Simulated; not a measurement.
**Sr3Ti2O7: bonding charge in real space**

For Sr3Ti2O7 at its listed geometry, this session asks how the density differs from that of free atoms, which states sit where, where a hole goes, where an added electron goes, how the density follows a moved atom, how expansion changes the bonding charge and how the functional moves the density.

Program: an electronic-structure code. Level of theory: DFT PBE, scalar-relativistic, plane waves, PAW. These are calculated values, not measurements.

**1. The starting structure**

The structure is tetragonal, space group I4/mmm (No. 139). Conventional cell: a = 3.899 Å, b = 3.899 Å, c = 20.400 Å, α = 90.00°, β = 90.00°, γ = 90.00°. Around Sr (site symmetry 4/mmm) lie 12 O at 2.75 to 2.76 Å. Sr (site symmetry 4mm) has 9 O at 2.55 to 2.76 Å as nearest neighbours. Ti (site symmetry 4mm) has 6 O at 1.94 to 1.95 Å as nearest neighbours. O (site symmetry 4/mmm) has 2 Ti at 1.94 Å and 4 Sr at 2.76 Å as nearest neighbours. O (site symmetry 4mm) has 1 Ti at 1.94 Å and 5 Sr at 2.55 to 2.76 Å as nearest neighbours. O (site symmetry 2mm) has 2 Ti at 1.95 Å and 4 Sr at 2.68 to 2.75 Å as nearest neighbours.

As a file:

```
CELL_PARAMETERS angstrom
0.00000 -3.89900 0.00000
3.89900 0.00000 0.00000
-1.94950 1.94950 10.19999
ATOMIC_POSITIONS crystal
Sr 0.50000 0.50000 0.00000
Sr 0.31500 0.31500 0.63000
Sr 0.68500 0.68500 0.37000
Ti 0.09500 0.09500 0.19000
Ti 0.90500 0.90500 0.81000
O 0.00000 0.00000 0.00000
O 0.19000 0.19000 0.38000
O 0.81000 0.81000 0.62000
O 0.59500 0.09500 0.19000
O 0.09500 0.59500 0.19000
O 0.40500 0.90500 0.81000
O 0.90500 0.40500 0.81000
```

The structure comes from the Crystallography Open Database.

**2. Self-consistent density**

input.yaml

```yaml
crystal:
  lattice:
    - [0.0, -3.899, 0.0]
    - [3.899, 0.0, 0.0]
    - [-1.9495, 1.9495, 10.199995]
  atoms:
    - { symbol: Sr, position: [0.5, 0.5, 0.0] }
    - { symbol: Sr, position: [0.315, 0.315, 0.63] }
    - { symbol: Sr, position: [0.685, 0.685, 0.37] }
    - { symbol: Ti, position: [0.095, 0.095, 0.19] }
    - { symbol: Ti, position: [0.905, 0.905, 0.81] }
    - { symbol: O, position: [0.0, 0.0, 0.0] }
    - { symbol: O, position: [0.19, 0.19, 0.38] }
    - { symbol: O, position: [0.81, 0.81, 0.62] }
    - { symbol: O, position: [0.595, 0.095, 0.19] }
    - { symbol: O, position: [0.095, 0.595, 0.19] }
    - { symbol: O, position: [0.405, 0.905, 0.81] }
    - { symbol: O, position: [0.905, 0.405, 0.81] }
basis:
  ecutwfc: 500
  fft_grid_basis: typed
kpoints:
  mp_grid: { grid: [8, 8, 8] }
hamiltonian:
  xc: pbe
scf:
  occupations: { method: gaussian, width: 0.05 }
output:
  forces: true
  stress: true
  eigenvalues: true
  bader: true
  write_density: true
  volumetric_format: npy
  elf: true
```

Run with:

```bash
> dft run input.yaml --threads 2 --pin off --max-ram 4096MiB --backend cpu --events-out ev --progress --plain --runs-dir out
```

The program printed, shortened:

```text
Warning: RAYON_NUM_THREADS=2 ignored (pool sized by the plan → 2); use --threads N
[...]
Pseudopotentials: kind: paw
Pseudopotential: Sr, paw, valence charge 10, recommended cutoff 420 eV (normal), Sr.paw
Pseudopotential: Ti, paw, valence charge 12, recommended cutoff 420 eV (normal), Ti.paw
Pseudopotential: O, paw, valence charge 6, recommended cutoff 420 eV (normal), O.paw
Functional definition: PBE
[...]
Crystal: 12 atoms, lattice volume = 155.062 Å³
Basis set: ecut = 500 eV, 3885 PW (Γ), exchange–correlation on 60×60×160 points (8 copies of the dense FFT grid, shifted against one another)
Bands: 60, of which v1, the nominal top of the filled ones, is band 48 counted from 1 (47 counted from 0)
Symmetry: 16 space group operations
Space group: I4/mmm (ITA 139), of the structure as read, at distance tolerance 5.4e-5 Å
k-points: 59 of 512
[...]
SCF iter   1: F=—  HF=-19623.739962 eV  |F-HF|=—  |Δ(HF+E_count)|=         —  Δρ=1.89e-3  dr2=2.27e-3  ethr=1.77e-3  ⟨swp⟩=8.6  Hψ=17120  notcnv=0  defer=44
[...]
SCF iter   8: F=-19623.742005 eV  HF=-19623.742005 eV  |F-HF|=2.16e-8  |Δ(HF+E_count)|=   2.38e-7  Δρ=6.63e-6  dr2=7.12e-8  ethr=1.04e-10  ⟨swp⟩=13.2  Hψ=17931  notcnv=0
[...]
SCF converged after 8 iterations
Free energy (F): -19623.742005 eV
[...]
E sigma→0 (E₀):  -19623.742005 eV
Fermi energy:    10.405798 eV
[...]
--- Forces (eV/Å), atoms counted from 1 ---
  atom   1  Sr    -0.00000000     0.00000000    -0.00000000
  atom   2  Sr     0.00000000     0.00000000     0.28382135
  atom   3  Sr    -0.00000000     0.00000000    -0.28382135
  atom   4  Ti     0.00000000    -0.00000000     0.58774031
  atom   5  Ti    -0.00000000    -0.00000000    -0.58774031
  atom   6  O     -0.00000000     0.00000000     0.00000000
  atom   7  O      0.00000000     0.00000000     1.06283422
  atom   8  O      0.00000000     0.00000000    -1.06283422
[...]
--- Stress (GPa, compression-positive) ---
        3.799588      -0.000000       0.000000
       -0.000000       3.799588      -0.000000
        0.000000      -0.000000       5.698307
  P = ⅓ Tr σ = 4.4325 GPa (44.325 kbar)
--- Band table (eV; the first three rows and the last of 59) ---
[...]
--- Bader charges: 12 sites ---
  site symbol  charge [e]  shift [e]
     0     Sr      1.5881     0.0000
     1     Sr      1.5535     0.0000
     2     Sr      1.5535     0.0000
     3     Ti      2.2325     0.0043
     4     Ti      2.2325     0.0043
     5      O     -1.2811     0.0015
     6      O     -1.3636     0.0008
     7      O     -1.3636     0.0008
     8      O     -1.2879     0.0013
     9      O     -1.2879     0.0013
    10      O     -1.2879     0.0013
    11      O     -1.2879     0.0013
  estimated error of the sums over rays = 4.8e-4 e
```

Wall time 93 s (2 threads of Intel Xeon Platinum 8259CL at 2.50GHz (Skylake/Cascade Lake), shared host); peak memory 0.84 GiB.

**3. Density, ELF and deformation density**

Axes a, b and c in the maps are those of this run's conventional cell (a, b, c = 3.899, 3.899, 20.400 Å).

Density in a lattice plane of the grid's cell (edges 3.90 and 20.40 Å, at 0.000 of the third edge), which holds Sr and Ti and O.

Ten even steps from ' ' (0.02 e/Å³) to '@' (9.85 e/Å³):
```
            
@@::..##..::
..          
**..      ..
            
::..      ..
..          
    ..##..  
            
..::      ::
            
    ..##..  
..          
::..      ..
            
**..      ..
..          
@@::..##..::
            
##..      ..
```
Columns run along the first of these edges and rows up along the second, over one cell in 6 and 20 even steps from the bottom left corner. Atoms in the plane (fractional): Sr at (0.00, 0.50), Sr at (0.00, 0.32), Sr at (0.00, 0.69), Ti at (0.00, 0.10), Ti at (0.00, 0.91), O at (0.00, 0.00), O at (0.00, 0.19), O at (0.00, 0.81), O at (0.50, 0.59), O at (0.50, 0.10), O at (0.50, 0.40), O at (0.50, 0.91).

ELF in the same plane.

Ten even steps from '0' (0.00) to '9' (0.86):
```
313731
068386
641414
593039
000000
391019
971417
019391
723732
091019
723732
019391
971417
391019
000000
593039
641414
068386
313731
292029
```
Columns run along the first of these edges and rows up along the second, over one cell in 6 and 20 even steps from the bottom left corner. Atoms in the plane (fractional): Sr at (0.00, 0.50), Sr at (0.00, 0.32), Sr at (0.00, 0.69), Ti at (0.00, 0.10), Ti at (0.00, 0.91), O at (0.00, 0.00), O at (0.00, 0.19), O at (0.00, 0.81), O at (0.50, 0.59), O at (0.50, 0.10), O at (0.50, 0.40), O at (0.50, 0.91).

Both are smooth fields of the valence electrons: close to the nuclei they are not physical.

The highest ELF values outside the cores: 0.84 in the shell around O, 0.6 Å from O.

The reference for the deformation density is the superposition of neutral spherical atoms (taken from a run stopped after its first cycle, not shown).

Deformation density: the crystal less neutral atoms. These are valence pseudo-densities (PAW): inside the atomic spheres they are not the true ones.

Deformation density in a lattice plane of the grid's cell (edges 3.90 and 3.90 Å, at 0.190 of the third edge), which holds Ti and O.

Values in 10⁻³ e/Å³, 12 rows by 12 columns:
```
 -83.14  -10.72  -60.96  -82.98  -28.76   36.87   80.02   86.74   83.45   52.02  -10.31  -72.50
  51.34  111.36   73.15    3.49  -22.85  -14.48    4.34   14.48    8.13   -9.34  -22.85  -10.31
 157.42  227.52  183.88   79.65    2.88  -26.93  -31.48  -30.01  -31  -29.61   -9.34   52.02
 153.66  143.51  153.62  106.13   26.50  -23.74  -42.97  -47.16  -44.66  -31    8.13   83.45
 119.52   31.91   95.19  103.33   33.99  -21.48  -44.94  -50.48  -47.16  -30.01   14.48   86.74
 168.70  197.27  182.35  106.32   21.62  -25.13  -41.73  -44.94  -42.97  -31.48    4.34   80.02
 137.74  211.22  165.10   62.11   -5.34  -26.48  -25.13  -21.48  -23.74  -26.93  -14.48   36.87
  13.27   68.58   32.39  -21.63  -28.18   -5.34   21.62   33.99   26.50    2.88  -22.85  -28.76
-112.85  -26.52  -86.45 -102.36  -21.63   62.11  106.32  103.33  106.13   79.65    3.49  -82.98
-123.63 -151.82 -132.75  -86.45   32.39  165.10  182.35   95.19  153.62  183.88   73.15  -60.96
 -85.42 -304.45 -151.82  -26.52   68.58  211.22  197.27   31.91  143.51  227.52  111.36  -10.72
-142.32  -85.42 -123.63 -112.85   13.27  137.74  168.70  119.52  153.66  157.42   51.34  -83.14
```
Columns run along the first of these edges and rows up along the second, over one cell in 12 and 12 even steps from the bottom left corner. Atoms in the plane (fractional): Ti at (0.09, 0.09), O at (0.59, 0.09), O at (0.09, 0.59).

What does the deformation density say about the bonding?

- O–Ti (1.94 Å): Δρ is +0.1 e/Å³ at the midpoint.
- O–Sr (2.55 Å): Δρ is +0.02 e/Å³ at the midpoint, with little build-up between the atoms.
- O–Sr (2.68 Å): Δρ is −0.01 e/Å³ at the midpoint: little charge gathers at the midpoint.
- Outside the cores the largest gain is 0.27 e/Å³, at the edge of the O core regions, and the largest loss 0.1 e/Å³, at the edge of the Ti core regions.
- In all about 0.27 e an atom is rearranged against the free atoms.
- Bader charges: Sr +1.56, Ti +2.23 and O −1.36 to −1.28 e.

Metal or insulator at this level?

It is gapped, with a Kohn–Sham gap of 2.1 eV on the k-point mesh.

**4. Energy-resolved densities and projections**

The windows are set from the levels of the base run, in eV from its Fermi level.

Edit input.yaml of step 2 so:

```diff
@@ -27,9 +27,28 @@
   occupations: { method: gaussian, width: 0.05 }
+  n_extra_bands: 12
 output:
   forces: true
-  stress: true
+  stress: false
   eigenvalues: true
-  bader: true
-  write_density: true
+  bader: false
+  write_density: false
   volumetric_format: npy
-  elf: true
+  band_densities:
+    - { e_range: [-1.63, -1.02] }
+    - { e_range: [1.02, 1.63] }
+    - { e_range: [-5.5, -3.99] }
+    - { e_range: [-3.99, -2.51] }
+    - { e_range: [-5.51, -1.0] }
+    - { e_range: [-16.05, -14.98] }
+    - { e_range: [-18.65, -16.7] }
+  dos:
+    e_range: [-30, 8]
+    de: 0.02
+    method: { smearing: { sigma: 0.03, scheme: gaussian } }
+    projected: { site_lists: { O: [O], Sr: [Sr], Ti: [Ti] } }
+checkpoint:
+  read: start.run
+  write: ck
+  compress: false
+  write_wavefunctions: false
+  write_every: 100000
```

Run with:

```bash
> dft run input.yaml --threads 2 --pin off --max-ram 4096MiB --backend cpu --events-out ev --progress --plain --runs-dir out
```

The program printed, shortened:

```text
Warning: RAYON_NUM_THREADS=2 ignored (pool sized by the plan → 2); use --threads N
scf.n_extra_bands = 12 over 48 filled bands (N_el = 96.0): the run solves 60 bands
[...]
[... 5 set-up lines as earlier in the session ...]
[...]
Crystal: 12 atoms, lattice volume = 155.062 Å³
Basis set: ecut = 500 eV, 3885 PW (Γ), exchange–correlation on 60×60×160 points (8 copies of the dense FFT grid, shifted against one another)
Bands: 60, of which v1, the nominal top of the filled ones, is band 48 counted from 1 (47 counted from 0)
[... 2 set-up lines as earlier in the session ...]
[...]
  atom   4  Ti     0.00000000     0.00000000     0.58769473
  atom   5  Ti    -0.00000000     0.00000000    -0.58769473
  atom   6  O      0.00000000     0.00000000    -0.00000000
  atom   7  O      0.00000000     0.00000000     1.06281085
  atom   8  O     -0.00000000     0.00000000    -1.06281085
[...]
--- Band table (eV; the first three rows and the last of 59) ---
[...]
--- Band densities, each state counted as filled ---
  window                                       electrons  max residual (eV)  cut levels
  e_range: [-1.63, -1.02]                       4.917969             2.3e-6           0
  e_range: [1.02, 1.63]                         0.492188             1.9e-4           0
  e_range: [-5.5, -3.99]                       13.046875             2.2e-6           0
  e_range: [-3.99, -2.51]                      12.878906             2.2e-6           0
  e_range: [-5.51, -1]                         42.000000             2.3e-6           0
  e_range: [-16.05, -14.98]                    18.000000             8.6e-7           0
  e_range: [-18.65, -16.7]                     14.000000             2.2e-6           0
```

It took 24 s on 2 threads of Intel Xeon Platinum 8259CL at 2.50GHz (Skylake/Cascade Lake), shared host; peak memory 0.81 GiB.

| window (eV from the valence-band maximum) | what it holds | electrons a cell | main Löwdin character |
| --- | --- | --- | --- |
| −17.6 to −15.7 eV | a separate group of bands (semicore or deep states) | 14.00 | O 2s (75 %) and Sr 4p (15 %) |
| −15.0 to −14.0 eV | a separate group of bands (semicore or deep states) | 18.00 | Sr 4p (85 %) and O 2s (10 %) |
| −4.5 to 0.0 eV | the whole upper valence band | 42.00 | O 2p (85 %) and Ti 3d (10 %) |
| −4.5 to −3.0 eV | the lower third of the upper valence band | 13.05 | O 2p (75 %) and Ti 3d (20 %) |
| −3.0 to −1.5 eV | the middle third of the upper valence band | 12.88 | O 2p (85 %) and Ti 3d (10 %) |
| −0.6 to 0.0 eV | the top of the valence band | 4.92 | O 2p (over 95 %) |
| +2.0 to +2.7 eV | the bottom of the conduction band | 0.49 | Ti 3d (90 %) and O 2p (10 %) |

Density of the top of the valence band, scaled to one electron a cell, in a lattice plane of the grid's cell (edges 3.90 and 3.90 Å, at 0.190 of the third edge), which holds Ti and O.

Ten even steps from '0' (0.03 × 10⁻³ per Å³) to '9' (136.45 × 10⁻³ per Å³):
```
000000000000122210000000
000000000000001000000000
000000000000000000000000
000000000000000000000000
000000000000000000000000
222221100000000000000001
456653100000000000000012
589974210000000000000013
467653100000000000000012
222221100000000000000001
011110000000000000000000
000000000000000000000000
000000000000000000000000
000000000000000000000000
000000000000112210000000
000000000000235431000000
000000000001258741000000
000000000001269841000000
000000000001259741000000
000000000001245531000000
```
Columns run along the first of these edges and rows up along the second, over one cell in 24 and 20 even steps from the bottom left corner. Atoms in the plane (fractional): Ti at (0.09, 0.09), O at (0.59, 0.09), O at (0.09, 0.59).

Löwdin projections on the PAW files' atomic orbitals give O 2p (over 95 %). In space (atomic cells sized by Bader volumes) the density divides as O about 95 %, Sr little and Ti little. The states are tightly held on the atoms.

**5. Removing 1 electron a cell**

A uniform background keeps the cell neutral, and the atoms stay fixed.

Edit input.yaml of step 2 so:

```diff
@@ -18,2 +18,3 @@
     - { symbol: O, position: [0.905, 0.405, 0.81] }
+total_charge: 1.0
 basis:
@@ -34,2 +35 @@
   volumetric_format: npy
-  elf: true
```

Run with:

```bash
> dft run input.yaml --threads 2 --pin off --max-ram 4096MiB --backend cpu --events-out ev --progress --plain --runs-dir out
```

The program printed, shortened:

```text
Warning: RAYON_NUM_THREADS=2 ignored (pool sized by the plan → 2); use --threads N
[...]
[... 5 set-up lines as earlier in the session ...]
[...]
Crystal: 12 atoms, lattice volume = 155.062 Å³
Basis set: ecut = 500 eV, 3885 PW (Γ), exchange–correlation on 60×60×160 points (8 copies of the dense FFT grid, shifted against one another)
Bands: 60, of which v1, the nominal top of the filled ones, is band 48 counted from 1 (47 counted from 0)
[... 2 set-up lines as earlier in the session ...]
k-points: 59 of 512
[...]
  atom   5  Ti    -0.00000000     0.00000000    -1.10862064
  atom   6  O      0.00000000     0.00000000    -0.00000000
  atom   7  O      0.00000000     0.00000000     0.38339939
  atom   8  O     -0.00000000     0.00000000    -0.38339939
[...]
--- Stress (GPa, compression-positive) ---
       11.580486      -0.000000      -0.000000
       -0.000000      11.580486       0.000000
       -0.000000       0.000000      12.110271
  P = ⅓ Tr σ = 11.7571 GPa (117.571 kbar)
--- Band table (eV; the first three rows and the last of 59) ---
[...]
--- Bader charges: 12 sites ---
  site symbol  charge [e]  shift [e]
     0     Sr      1.6220     0.0000
     1     Sr      1.6005     0.0000
     2     Sr      1.6005     0.0000
     3     Ti      2.2726     0.0043
     4     Ti      2.2726     0.0043
     5      O     -1.1596     0.0015
     6      O     -1.2322     0.0009
     7      O     -1.2322     0.0009
     8      O     -1.1860     0.0013
     9      O     -1.1860     0.0013
    10      O     -1.1860     0.0013
    11      O     -1.1860     0.0013
  estimated error of the sums over rays = 5.3e-4 e
```

Run time: 1.7 min. Hardware: 2 threads of Intel Xeon Platinum 8259CL at 2.50GHz (Skylake/Cascade Lake), shared host; peak memory 0.84 GiB.

Change of density for each electron removed.

Density after less before, for each carrier, in a lattice plane of the grid's cell (edges 3.90 and 3.90 Å, at 0.190 of the third edge), which holds Ti and O.

Ten even steps from ' ' (-23.68 × 10⁻³ per Å³) to '@' (39.34 × 10⁻³ per Å³):
```
::::::::::::::----::::::::......::::::::::--::::
::::::::::::--------::::::::....::::::::------::
::::----::::----------::::::::::::::::----------
------------::::--------::::::::::----------::::
--==++==----::::::------------------------::::::
--**%%##++--::::::::--------------------::::::::
--++**++==::..::::::------------------::::::....
..      ........::::------------------::::::....
::==++++--::..::::::------------------::::::....
--##@@%%++--::::::::--------------------::::::::
--==++++----::::::----------------------::::::::
------------::::----------::::::----------::::::
::--------::::--------::::::::::::::::--------::
::::::::::::--------::::::::..::::::::::--------
::::::::::::::----::::::::......::::::::::--::::
::......::::::::::--------::..::----------::::::
....  ....::::::::----==##++  ::****==----::::::
..      ....::::::--==**@@**  --%%%%++----::::::
....    ....::::::----++##++  --****==----::::::
::......::::::::::----------..::----------::::::
```
Columns run along the first of these edges and rows up along the second, over one cell in 24 and 20 even steps from the bottom left corner. Atoms in the plane (fractional): Ti at (0.09, 0.09), O at (0.59, 0.09), O at (0.09, 0.59).

Where does the doped charge go?

- In space (atomic cells sized by Bader volumes, not orbital character) the change of density that the hole brings, screening included, divides as O about 75 %, Sr about 20 % and Ti little; this need not match the band edge's orbital character.
- Outside the cores it is densest at the edge of the O core regions.
- There is almost no counter-flow of charge.

**6. Adding 1 electron a cell**

A uniform background keeps the cell neutral, and the atoms stay fixed.

Edit input.yaml of step 2 so:

```diff
@@ -18,2 +18,3 @@
     - { symbol: O, position: [0.905, 0.405, 0.81] }
+total_charge: -1.0
 basis:
@@ -34,2 +35 @@
   volumetric_format: npy
-  elf: true
```

Run with:

```bash
> dft run input.yaml --threads 2 --pin off --max-ram 4096MiB --backend cpu --events-out ev --progress --plain --runs-dir out
```

The program printed, shortened:

```text
Warning: RAYON_NUM_THREADS=2 ignored (pool sized by the plan → 2); use --threads N
[...]
[... 5 set-up lines as earlier in the session ...]
[...]
Crystal: 12 atoms, lattice volume = 155.062 Å³
Basis set: ecut = 500 eV, 3885 PW (Γ), exchange–correlation on 60×60×160 points (8 copies of the dense FFT grid, shifted against one another)
Bands: 61, of which v1, the nominal top of the filled ones, is band 49 counted from 1 (48 counted from 0)
[... 2 set-up lines as earlier in the session ...]
k-points: 59 of 512
[...]
  atom   5  Ti    -0.00000000     0.00000000     0.47985277
  atom   6  O      0.00000000     0.00000000    -0.00000000
  atom   7  O      0.00000000    -0.00000000     2.41028540
  atom   8  O     -0.00000000    -0.00000000    -2.41028540
[...]
--- Stress (GPa, compression-positive) ---
       -0.892558      -0.000000       0.000000
       -0.000000      -0.892558       0.000000
        0.000000       0.000000       2.122548
  P = ⅓ Tr σ = 0.1125 GPa (1.125 kbar)
--- Band table (eV; the first three rows and the last of 59) ---
[...]
--- Bader charges: 12 sites ---
  site symbol  charge [e]  shift [e]
     0     Sr      1.5413     0.0000
     1     Sr      1.4871     0.0000
     2     Sr      1.4871     0.0000
     3     Ti      2.0606     0.0042
     4     Ti      2.0606     0.0042
     5      O     -1.3409     0.0015
     6      O     -1.4438     0.0008
     7      O     -1.4438     0.0008
     8      O     -1.3521     0.0013
     9      O     -1.3521     0.0013
    10      O     -1.3521     0.0013
    11      O     -1.3521     0.0013
  estimated error of the sums over rays = 5.4e-4 e
```

It took 1.7 min on 2 threads of Intel Xeon Platinum 8259CL at 2.50GHz (Skylake/Cascade Lake), shared host; peak memory 0.86 GiB.

Change of density for each electron added.

Density after less before, for each carrier, in a lattice plane of the grid's cell (edges 3.90 and 3.90 Å, at 0.190 of the third edge), which holds Ti and O.

Ten even steps from '0' (-30.39 × 10⁻³ per Å³) to '9' (106.25 × 10⁻³ per Å³):
```
730257643222222222223357
410034433222222222223344
211122332222222222222333
221222222222222222222222
222222222222222222222222
344433222222222222222222
344433222222222222222222
223222222222222222222222
334433222222222222222222
345533222222222222222222
223322222222222222222222
222222222222222222222222
211122332222222222222233
310124433222222222222334
630156643222222222223356
963478642222332333222357
776775321223442343222124
478752001123543354221001
677775211223442344221113
974589642222332333222358
```
Columns run along the first of these edges and rows up along the second, over one cell in 24 and 20 even steps from the bottom left corner. Atoms in the plane (fractional): Ti at (0.09, 0.09), O at (0.59, 0.09), O at (0.09, 0.59).

Describe the change of density.

In space (atomic cells sized by Bader volumes, not orbital character) the change of density that the added electron brings, screening included, divides as O about 55 %, Ti about 25 % and Sr about 25 %; this need not match the band edge's orbital character. There is almost no counter-flow of charge.

(Continued in part 2 of 2.)
